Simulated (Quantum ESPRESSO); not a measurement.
# MnCo (Pm-3m) in Quantum ESPRESSO: notebook

Runs on MnCo. Level: PBEsol. Tasks: single point, equation of state.

All numbers are computed with Quantum ESPRESSO 7.5; they aren't measurements. Logs are shortened: lines on timing, memory, paths and dates and some standing lists are left out, and cuts for length are marked.

**1. Starting point**

The structure is cubic, space group Pm-3m (No. 221). Conventional cell: a = 2.854 Å, b = 2.854 Å, c = 2.854 Å, α = 90.00°, β = 90.00°, γ = 90.00°. Around Co (site symmetry m-3m) lie 8 Mn at 2.47 Å. Mn (site symmetry m-3m) has 8 Co at 2.47 Å as nearest neighbours.

The cell comes from a database or a generator and needn't be the stable form of this composition.

**2. Single point, PBEsol, collinear spin, ferromagnetic start, 10.92 Å³/atom**

The input, pw.in:

```
&CONTROL
  calculation = 'scf'
  prefix = 'pwscf'
  outdir = './tmp'
  pseudo_dir = './pseudo'
  tstress = .true.
  disk_io = 'nowf'
/
&SYSTEM
  ibrav = 0
  nat = 2
  ntyp = 2
  ecutwfc = 56
  ecutrho = 448
  nbnd = 27
  occupations = 'smearing'
  smearing = 'fd'
  degauss = 0.00367493
  nspin = 2
  starting_magnetization(1) = 0.1176
  starting_magnetization(2) = 0.2667
/
&ELECTRONS
  conv_thr = 4d-10
  electron_maxstep = 120
  mixing_beta = 0.3
/
ATOMIC_SPECIES
Co    58.9332 co_pbesol_v1.2.uspp.F.UPF
Mn    54.9380 mn_pbesol_v1.5.uspp.F.UPF
CELL_PARAMETERS angstrom
   2.7953469198    0.0000000000    0.0000000000
   0.0000000000    2.7953469198    0.0000000000
   0.0000000000    0.0000000000    2.7953469198
ATOMIC_POSITIONS crystal
Co     0.5000000000    0.5000000000    0.5000000000
Mn     0.0000000000    0.0000000000    0.0000000000
K_POINTS automatic
9 9 9 0 0 0
```

Potentials or basis: GBRV 1.5 PBEsol.

Started as:

```sh
$ OMP_NUM_THREADS=1 mpirun -n 2 pw.x -nk 2 -in pw.in > pw.out
```

pw.out:

```text
This program is part of the open-source Quantum ESPRESSO suite
     for quantum simulation of materials; please cite
[... 13 lines left out ...]
     --------------------
     sticks:   dense  smooth     PW     G-vecs:    dense   smooth      PW
     Sum         989     497    149                23583     8385    1419

     Using Slab Decomposition

     bravais-lattice index     =            0
     lattice parameter (alat)  =       5.2824  a.u.
     unit-cell volume          =     147.4021 (a.u.)^3
     number of atoms/cell      =            2
     number of atomic types    =            2
     number of electrons       =        32.00
     number of Kohn-Sham states=           27
     kinetic-energy cutoff     =      56.0000  Ry
     charge density cutoff     =     448.0000  Ry
     scf convergence threshold =      4.0E-10
     mixing beta               =       0.3000
     number of iterations used =            8  plain     mixing
     Exchange-correlation= SLA  PW   PSX  PSC
                           (   1   4  10   8   0   0   0)

     celldm(1)=   5.282440  celldm(2)=   0.000000  celldm(3)=   0.000000
     celldm(4)=   0.000000  celldm(5)=   0.000000  celldm(6)=   0.000000

     crystal axes: (cart. coord. in units of alat)
               a(1) = (   1.000000   0.000000   0.000000 )
               a(2) = (   0.000000   1.000000   0.000000 )
               a(3) = (   0.000000   0.000000   1.000000 )

     reciprocal axes: (cart. coord. in units 2 pi/alat)
               b(1) = (  1.000000  0.000000  0.000000 )
               b(2) = (  0.000000  1.000000  0.000000 )
               b(3) = (  0.000000  0.000000  1.000000 )

     PseudoPot. # 1 for Co read from file:
     co_pbesol_v1.2.uspp.F.UPF
     Pseudo is Ultrasoft + core correction, Zval = 17.0
     Generated by new atomic code, or converted to UPF format
     Using radial grid of  863 points,  6 beta functions with:
                l(1) =   0
                l(2) =   0
                l(3) =   1
                l(4) =   1
                l(5) =   2
                l(6) =   2
     Q(r) pseudized with  8 coefficients,  rinner =    1.200   1.200   1.200
                                                       1.200   1.200

     PseudoPot. # 2 for Mn read from file:
     mn_pbesol_v1.5.uspp.F.UPF
     Pseudo is Ultrasoft + core correction, Zval = 15.0
     Generated by new atomic code, or converted to UPF format
     Using radial grid of  859 points,  6 beta functions with:
                l(1) =   0
                l(2) =   0
                l(3) =   1
                l(4) =   1
                l(5) =   2
                l(6) =   2
     Q(r) pseudized with  8 coefficients,  rinner =    0.950   0.950   0.950
                                                       0.950   0.950

     atomic species   valence    mass     pseudopotential
     Co               17.00    58.93320     Co( 1.00)
     Mn               15.00    54.93800     Mn( 1.00)

     Starting magnetic structure
     atomic species   magnetization
     Co              0.118
     Mn              0.267

     48 Sym. Ops., with inversion, found

   Cartesian axes

     site n.     atom                  positions (alat units)
         1        Co     tau(   1) = (   0.5000000   0.5000000   0.5000000  )
         2        Mn     tau(   2) = (   0.0000000   0.0000000   0.0000000  )

     number of k points=    35  Fermi-Dirac smearing, width (Ry)=  0.0037
                       cart. coord. in units 2pi/alat
        k(    1) = (   0.0000000   0.0000000   0.0000000), wk =   0.0013717
        k(    2) = (   0.0000000   0.0000000   0.1111111), wk =   0.0082305
        k(    3) = (   0.0000000   0.0000000   0.2222222), wk =   0.0082305
        k(    4) = (   0.0000000   0.0000000   0.3333333), wk =   0.0082305
        k(    5) = (   0.0000000   0.0000000   0.4444444), wk =   0.0082305
        k(    6) = (   0.0000000   0.1111111   0.1111111), wk =   0.0164609
[... 27 lines left out ...]
        k(   34) = (   0.3333333   0.4444444   0.4444444), wk =   0.0329218
        k(   35) = (   0.4444444   0.4444444   0.4444444), wk =   0.0109739

     Dense  grid:    23583 G-vectors     FFT dimensions: (  36,  36,  36)

     Smooth grid:     8385 G-vectors     FFT dimensions: (  25,  25,  25)

     Check: negative core charge=   -0.000046
     Generating pointlists ...
     new r_m :   0.3572 (alat units)  1.8871 (a.u.) for type    1
     new r_m :   0.3572 (alat units)  1.8871 (a.u.) for type    2

     Initial potential from superposition of free atoms

     starting charge      30.4999, renormalised to      32.0000
     Starting wfcs are   26 randomized atomic wfcs +    1 random wfcs

     Self-consistent Calculation

     iteration #  1     ecut=    56.00 Ry     beta= 0.30
     Davidson diagonalization with overlap
     ethr =  1.00E-02,  avg # of iterations =  4.5

     total energy              =    -506.12924175 Ry
     estimated scf accuracy    <      10.97026652 Ry

     total magnetization       =     3.32 Bohr mag/cell
     absolute magnetization    =     3.33 Bohr mag/cell

     iteration #  2     ecut=    56.00 Ry     beta= 0.30
     Davidson diagonalization with overlap
     ethr =  1.00E-02,  avg # of iterations =  2.0

     total energy              =    -508.09106772 Ry
     estimated scf accuracy    <      18.28046668 Ry

     total magnetization       =     1.14 Bohr mag/cell
     absolute magnetization    =     1.20 Bohr mag/cell

     iteration #  3     ecut=    56.00 Ry     beta= 0.30
     Davidson diagonalization with overlap
     ethr =  1.00E-02,  avg # of iterations =  1.7

     total energy              =    -509.33371950 Ry
     estimated scf accuracy    <       0.02864113 Ry

     total magnetization       =     4.10 Bohr mag/cell
     absolute magnetization    =     4.14 Bohr mag/cell
[... 95 lines left out ...]
     total energy              =    -509.34703066 Ry
     estimated scf accuracy    <       0.00000009 Ry

     total magnetization       =     3.99 Bohr mag/cell
     absolute magnetization    =     4.09 Bohr mag/cell

     iteration # 14     ecut=    56.00 Ry     beta= 0.30
     Davidson diagonalization with overlap
     ethr =  2.83E-10,  avg # of iterations =  1.0

     total energy              =    -509.34703066 Ry
     estimated scf accuracy    <          1.4E-09 Ry

     total magnetization       =     3.99 Bohr mag/cell
     absolute magnetization    =     4.09 Bohr mag/cell

     iteration # 15     ecut=    56.00 Ry     beta= 0.30
     Davidson diagonalization with overlap
     ethr =  4.39E-12,  avg # of iterations =  1.6

     Magnetic moment per site  (integrated on atomic sphere of radius R)
     atom   1 (R=0.357)  charge= 15.5286  magn=  1.3422
     atom   2 (R=0.357)  charge= 13.1949  magn=  2.5981

     End of self-consistent calculation

 ------ SPIN UP ------------

          k = 0.0000 0.0000 0.0000 (  1021 PWs)   bands (ev):

   -76.6457 -61.1434 -40.0173 -40.0173 -40.0173 -29.9416 -29.9416 -29.9416
    10.0225  13.8500  13.8500  16.5646  16.5646  16.5646  18.0169  18.0169
    19.2966  19.2966  19.2966  28.8450  28.8450  28.8450  34.9675  34.9675
    40.4236  43.3647  43.3647

          k = 0.0000 0.0000 0.1111 (  1029 PWs)   bands (ev):

   -76.6452 -61.1422 -40.0226 -40.0166 -40.0166 -29.9566 -29.9409 -29.9409
    10.2873  13.9675  13.9686  16.5608  16.5608  16.6365  17.8888  18.0674
    19.0570  19.0570  19.2161  27.3061  29.3614  29.3614  35.0197  35.9868
    41.2976  42.1236  43.2372

          k = 0.0000 0.0000 0.2222 (  1037 PWs)   bands (ev):

   -76.6440 -61.1391 -40.0362 -40.0148 -40.0148 -29.9947 -29.9392 -29.9392
    11.0494  14.2573  14.3087  16.5697  16.5697  16.8424  17.5193  18.2060
    18.4906  18.4906  18.9881  24.5721  30.7507  30.7507  35.1858  36.9975
    40.1441  42.2735  42.2735

          k = 0.0000 0.0000 0.3333 (  1048 PWs)   bands (ev):

   -76.6426 -61.1355 -40.0516 -40.0129 -40.0129 -30.0378 -29.9373 -29.9373
    12.1954  14.5028  14.8384  16.6387  16.6387  16.9551  17.1490  17.8625
    17.8625  18.4123  18.6565  22.0041  32.7255  32.7255  35.4880  37.5543
    38.4851  40.1590  40.1590

          k = 0.0000 0.0000 0.4444 (  1040 PWs)   bands (ev):
[... 195 lines left out ...]
          k = 0.3333 0.3333 0.4444 (  1034 PWs)   bands (ev):

   -76.6361 -61.1157 -40.0575 -40.0461 -40.0446 -30.0436 -30.0172 -30.0149
    14.8776  15.0392  15.3892  15.5231  15.8466  16.0177  17.8802  17.9087
    18.4782  18.7244  22.4235  24.0416  27.8676  29.1455  29.9744  30.9365
    34.1273  36.2771  48.4018

          k = 0.3333 0.4444 0.4444 (  1034 PWs)   bands (ev):

   -76.6353 -61.1131 -40.0563 -40.0562 -40.0438 -30.0418 -30.0418 -30.0148
    14.9232  15.1003  15.3145  15.4141  16.0898  16.1497  17.8252  17.8625
    18.6062  18.7702  23.7063  24.7458  27.0062  28.1753  29.9422  31.3588
    32.2116  34.1477  50.2815

          k = 0.4444 0.4444 0.4444 (  1052 PWs)   bands (ev):

   -76.6344 -61.1106 -40.0547 -40.0543 -40.0543 -30.0410 -30.0410 -30.0405
    15.2135  15.4003  15.4003  15.6761  15.6761  15.7277  17.8131  17.8131
    18.7746  18.7746  25.3151  26.8019  26.8019  28.5023  29.0389  29.0389
    30.3464  32.1485  54.1377

 ------ SPIN DOWN ----------

          k = 0.0000 0.0000 0.0000 (  1021 PWs)   bands (ev):

   -74.8219 -58.0736 -38.2706 -38.2706 -38.2706 -26.9481 -26.9481 -26.9481
    10.3941  15.4290  15.4290  18.0889  18.0889  18.0889  20.4520  20.4520
    21.6028  21.6028  21.6028  29.3032  29.3032  29.3032  36.1390  36.1390
    41.4856  43.4845  43.4845

          k = 0.0000 0.0000 0.1111 (  1029 PWs)   bands (ev):

   -74.8214 -58.0722 -38.2766 -38.2699 -38.2699 -26.9654 -26.9473 -26.9473
    10.6609  15.5299  15.5580  18.0683  18.0683  18.1536  20.3002  20.5057
    21.3051  21.3051  21.5269  27.9720  29.8873  29.8873  36.1594  36.9977
    42.3308  42.3892  43.4412

          k = 0.0000 0.0000 0.2222 (  1037 PWs)   bands (ev):

   -74.8201 -58.0687 -38.2915 -38.2680 -38.2680 -27.0090 -26.9452 -26.9452
    11.4328  15.7432  15.9313  18.0264  18.0264  18.3321  19.8672  20.6238
    20.6499  20.6499  21.3201  25.5680  31.3993  31.3993  36.2256  37.8620
    40.6290  42.7568  42.7568

          k = 0.0000 0.0000 0.3333 (  1048 PWs)   bands (ev):

   -74.8187 -58.0648 -38.3085 -38.2659 -38.2659 -27.0584 -26.9428 -26.9428
    12.6153  15.7847  16.4985  18.0030  18.0030  18.5708  19.2278  20.0031
    20.0031  20.6567  21.0492  23.5396  33.4683  33.4683  36.3446  38.3034
    39.2321  40.8732  42.4723

          k = 0.0000 0.0000 0.4444 (  1040 PWs)   bands (ev):
[... 195 lines left out ...]
          k = 0.3333 0.3333 0.4444 (  1034 PWs)   bands (ev):

   -74.8115 -58.0426 -38.3149 -38.3024 -38.3008 -27.0639 -27.0336 -27.0311
    16.0780  16.2802  16.6457  16.8631  17.0015  17.4697  19.8598  19.9299
    21.1639  21.5503  23.9995  25.4314  29.0088  29.9709  30.9957  31.8606
    34.8059  37.1907  48.7599

          k = 0.3333 0.4444 0.4444 (  1034 PWs)   bands (ev):

   -74.8106 -58.0398 -38.3135 -38.3134 -38.2999 -27.0617 -27.0616 -27.0307
    16.1630  16.3906  16.6172  16.6671  17.3886  17.4802  19.7628  19.8611
    21.3870  21.7252  25.0877  25.9886  28.2024  29.2215  30.7827  32.2539
    32.9140  35.1525  50.6125

          k = 0.4444 0.4444 0.4444 (  1052 PWs)   bands (ev):

   -74.8098 -58.0370 -38.3118 -38.3115 -38.3115 -27.0605 -27.0605 -27.0600
    16.4360  16.5635  16.5635  17.0510  17.1481  17.1481  19.7539  19.7539
    21.7416  21.7416  26.5469  27.9141  27.9141  29.2218  30.0831  30.0831
    31.1252  33.2496  54.4428

     the Fermi energy is    19.0144 ev

!    total energy              =    -509.34703067 Ry
     estimated scf accuracy    <          3.0E-10 Ry
     smearing contrib. (-TS)   =      -0.00117810 Ry
     internal energy E=F+TS    =    -509.34585256 Ry

     The total energy is F=E-TS. E is the sum of the following terms:
     one-electron contribution =    -234.74299669 Ry
     hartree contribution      =     137.64644463 Ry
     xc contribution           =     -58.74633347 Ry
     ewald contribution        =    -353.50296704 Ry

     total magnetization       =     3.99 Bohr mag/cell
     absolute magnetization    =     4.09 Bohr mag/cell

     convergence has been achieved in  15 iterations

     Computing stress (Cartesian axis) and pressure

          total   stress  (Ry/bohr**3)                   (kbar)     P=       31.72
   0.00021563   0.00000000   0.00000000           31.72        0.00        0.00
   0.00000000   0.00021563   0.00000000            0.00       31.72        0.00
   0.00000000   0.00000000   0.00021563            0.00        0.00       31.72

=------------------------------------------------------------------------------=
   JOB DONE.
=------------------------------------------------------------------------------=
```

It took 17 s on 2 MPI ranks of AMD EPYC 7R43 (Zen 3), shared host; peak memory 0.22 GiB.

Results:

| Item | Value |
| --- | --- |
| Free energy | -6930.0194 eV |
| Pressure | 3.2 GPa |
| Band gap on the k mesh | none (metal or under the smearing width) |
| Net moment | 3.99 μB per cell |
| Absolute moment | 4.09 μB per cell |
| Site moments | Co +1.34; Mn +2.60 μB |
| Valence electrons inside the program's atomic spheres | Co 15.53; Mn 13.19 |

**3. Single point, PBEsol, collinear spin, ferromagnetic start, 11.15 Å³/atom**

Changes to pw.in since step 2:

```diff
@@ -31,5 +31,5 @@
 CELL_PARAMETERS angstrom
-   2.7953469198    0.0000000000    0.0000000000
-   0.0000000000    2.7953469198    0.0000000000
-   0.0000000000    0.0000000000    2.7953469198
+   2.8150331101    0.0000000000    0.0000000000
+   0.0000000000    2.8150331101    0.0000000000
+   0.0000000000    0.0000000000    2.8150331101
 ATOMIC_POSITIONS crystal
```

Potentials or basis: GBRV 1.5 PBEsol.

Started as:

```sh
$ OMP_NUM_THREADS=1 mpirun -n 2 pw.x -nk 2 -in pw.in > pw.out
```

Wall time 18 s (2 MPI ranks of AMD EPYC 7R43 (Zen 3), shared host); peak memory 0.22 GiB.

It converged, with:

```yaml
Free_energy: -6930.0219 eV
Pressure: -1.6 GPa
Band_gap_on_the_k_mesh: none (metal or under the smearing width)
Net_moment: 4.01 μB per cell
Absolute_moment: 4.12 μB per cell
Site_moments: Co +1.33; Mn +2.64 μB
Valence_electrons_inside_the_program's_atomic_spheres: Co 15.55; Mn 13.21
```

**4. Single point, PBEsol, collinear spin, ferromagnetic start, 11.39 Å³/atom**

Changes to pw.in since step 3:

```diff
@@ -31,5 +31,5 @@
 CELL_PARAMETERS angstrom
-   2.8150331101    0.0000000000    0.0000000000
-   0.0000000000    2.8150331101    0.0000000000
-   0.0000000000    0.0000000000    2.8150331101
+   2.8344477451    0.0000000000    0.0000000000
+   0.0000000000    2.8344477451    0.0000000000
+   0.0000000000    0.0000000000    2.8344477451
 ATOMIC_POSITIONS crystal
```

Started as:

```sh
$ OMP_NUM_THREADS=1 mpirun -n 2 pw.x -nk 2 -in pw.in > pw.out
```

It took 20 s on 2 MPI ranks of AMD EPYC 7R43 (Zen 3), shared host; peak memory 0.22 GiB.

The run converged. Its results:

- Free energy: -6930.0110 eV
- Pressure: -6.0 GPa
- Band gap on the k mesh: none (metal or under the smearing width)
- Net moment: 4.02 μB per cell
- Absolute moment: 4.14 μB per cell
- Site moments: Co +1.32; Mn +2.67 μB
- Valence electrons inside the program's atomic spheres: Co 15.57; Mn 13.23

**5. Single point, PBEsol, collinear spin, ferromagnetic start, 11.62 Å³/atom**

Changes to pw.in since step 4:

```diff
@@ -31,5 +31,5 @@
 CELL_PARAMETERS angstrom
-   2.8344477451    0.0000000000    0.0000000000
-   0.0000000000    2.8344477451    0.0000000000
-   0.0000000000    0.0000000000    2.8344477451
+   2.8536000000    0.0000000000    0.0000000000
+   0.0000000000    2.8536000000    0.0000000000
+   0.0000000000    0.0000000000    2.8536000000
 ATOMIC_POSITIONS crystal
```

Started as:

```sh
$ OMP_NUM_THREADS=1 mpirun -n 2 pw.x -nk 2 -in pw.in > pw.out
```

It took 23 s on 2 MPI ranks of AMD EPYC 7R43 (Zen 3), shared host; peak memory 0.22 GiB.

Results (log left out):

```
Free energy                                           : -6929.9882 eV
Pressure                                              : -9.8 GPa
Band gap on the k mesh                                : none (metal or under the smearing width)
Net moment                                            : 4.04 μB per cell
Absolute moment                                       : 4.16 μB per cell
Site moments                                          : Co +1.30; Mn +2.71 μB
Valence electrons inside the program's atomic spheres : Co 15.58; Mn 13.24
```

**6. Single point, PBEsol, collinear spin, ferromagnetic start, 11.85 Å³/atom**

Changes to pw.in since step 5:

```diff
@@ -31,5 +31,5 @@
 CELL_PARAMETERS angstrom
-   2.8536000000    0.0000000000    0.0000000000
-   0.0000000000    2.8536000000    0.0000000000
-   0.0000000000    0.0000000000    2.8536000000
+   2.8724985640    0.0000000000    0.0000000000
+   0.0000000000    2.8724985640    0.0000000000
+   0.0000000000    0.0000000000    2.8724985640
 ATOMIC_POSITIONS crystal
```

Potentials or basis: GBRV 1.5 PBEsol.

Started as:

```sh
$ OMP_NUM_THREADS=1 mpirun -n 2 pw.x -nk 2 -in pw.in > pw.out
```

It took 21 s on 2 MPI ranks of AMD EPYC 7R43 (Zen 3), shared host; peak memory 0.24 GiB.

Results (log left out):

| Item | Value |
| --- | --- |
| Free energy | -6929.9549 eV |
| Pressure | -13.2 GPa |
| Band gap on the k mesh | none (metal or under the smearing width) |
| Net moment | 4.05 μB per cell |
| Absolute moment | 4.18 μB per cell |
| Site moments | Co +1.29; Mn +2.74 μB |
| Valence electrons inside the program's atomic spheres | Co 15.60; Mn 13.26 |

**7. Single point, PBEsol, collinear spin, ferromagnetic start, 12.08 Å³/atom**

Changes to pw.in since step 6:

```diff
@@ -31,5 +31,5 @@
 CELL_PARAMETERS angstrom
-   2.8724985640    0.0000000000    0.0000000000
-   0.0000000000    2.8724985640    0.0000000000
-   0.0000000000    0.0000000000    2.8724985640
+   2.8911516747    0.0000000000    0.0000000000
+   0.0000000000    2.8911516747    0.0000000000
+   0.0000000000    0.0000000000    2.8911516747
 ATOMIC_POSITIONS crystal
```

Started as:

```sh
$ OMP_NUM_THREADS=1 mpirun -n 2 pw.x -nk 2 -in pw.in > pw.out
```

Wall time 28 s (2 MPI ranks of AMD EPYC 7R43 (Zen 3), shared host); peak memory 0.22 GiB.

Results (log left out):

```
Free energy                                           : -6929.9124 eV
Pressure                                              : -16.1 GPa
Band gap on the k mesh                                : none (metal or under the smearing width)
Net moment                                            : 4.07 μB per cell
Absolute moment                                       : 4.21 μB per cell
Site moments                                          : Co +1.28; Mn +2.78 μB
Valence electrons inside the program's atomic spheres : Co 15.62; Mn 13.27
```

**8. Single point, PBEsol, collinear spin, ferromagnetic start, 12.32 Å³/atom**

Changes to pw.in since step 7:

```diff
@@ -31,5 +31,5 @@
 CELL_PARAMETERS angstrom
-   2.8911516747    0.0000000000    0.0000000000
-   0.0000000000    2.8911516747    0.0000000000
-   0.0000000000    0.0000000000    2.8911516747
+   2.9095671501    0.0000000000    0.0000000000
+   0.0000000000    2.9095671501    0.0000000000
+   0.0000000000    0.0000000000    2.9095671501
 ATOMIC_POSITIONS crystal
```

Started as:

```sh
$ OMP_NUM_THREADS=1 mpirun -n 2 pw.x -nk 2 -in pw.in > pw.out
```

Run time: 29 s. Hardware: 2 MPI ranks of AMD EPYC 7R43 (Zen 3), shared host; peak memory 0.24 GiB.

Results (log left out):

- Free energy: -6929.8620 eV
- Pressure: -18.7 GPa
- Band gap on the k mesh: none (metal or under the smearing width)
- Net moment: 4.10 μB per cell
- Absolute moment: 4.24 μB per cell
- Site moments: Co +1.26; Mn +2.82 μB
- Valence electrons inside the program's atomic spheres: Co 15.64; Mn 13.29

**9. Equation of state, PBEsol, collinear spin, ferromagnetic start**

Potentials or basis: GBRV 1.5 PBEsol.

This step only gathers the single runs of the series.

Results:

```
Equilibrium volume                      : 11.08 Å³/atom
Bulk modulus                            : 232 GPa
Pressure derivative of the bulk modulus : 5.2 (rough: it moves with the points fitted)
```

Energy against volume, from the lowest point:
| volume (Å³/atom) | energy (meV/atom) |
| --- | --- |
| 10.921 | 1.24 |
| 11.154 | 0.00 |
| 11.386 | 5.42 |
| 11.618 | 16.83 |
| 11.851 | 33.51 |
| 12.083 | 54.74 |
| 12.316 | 79.93 |
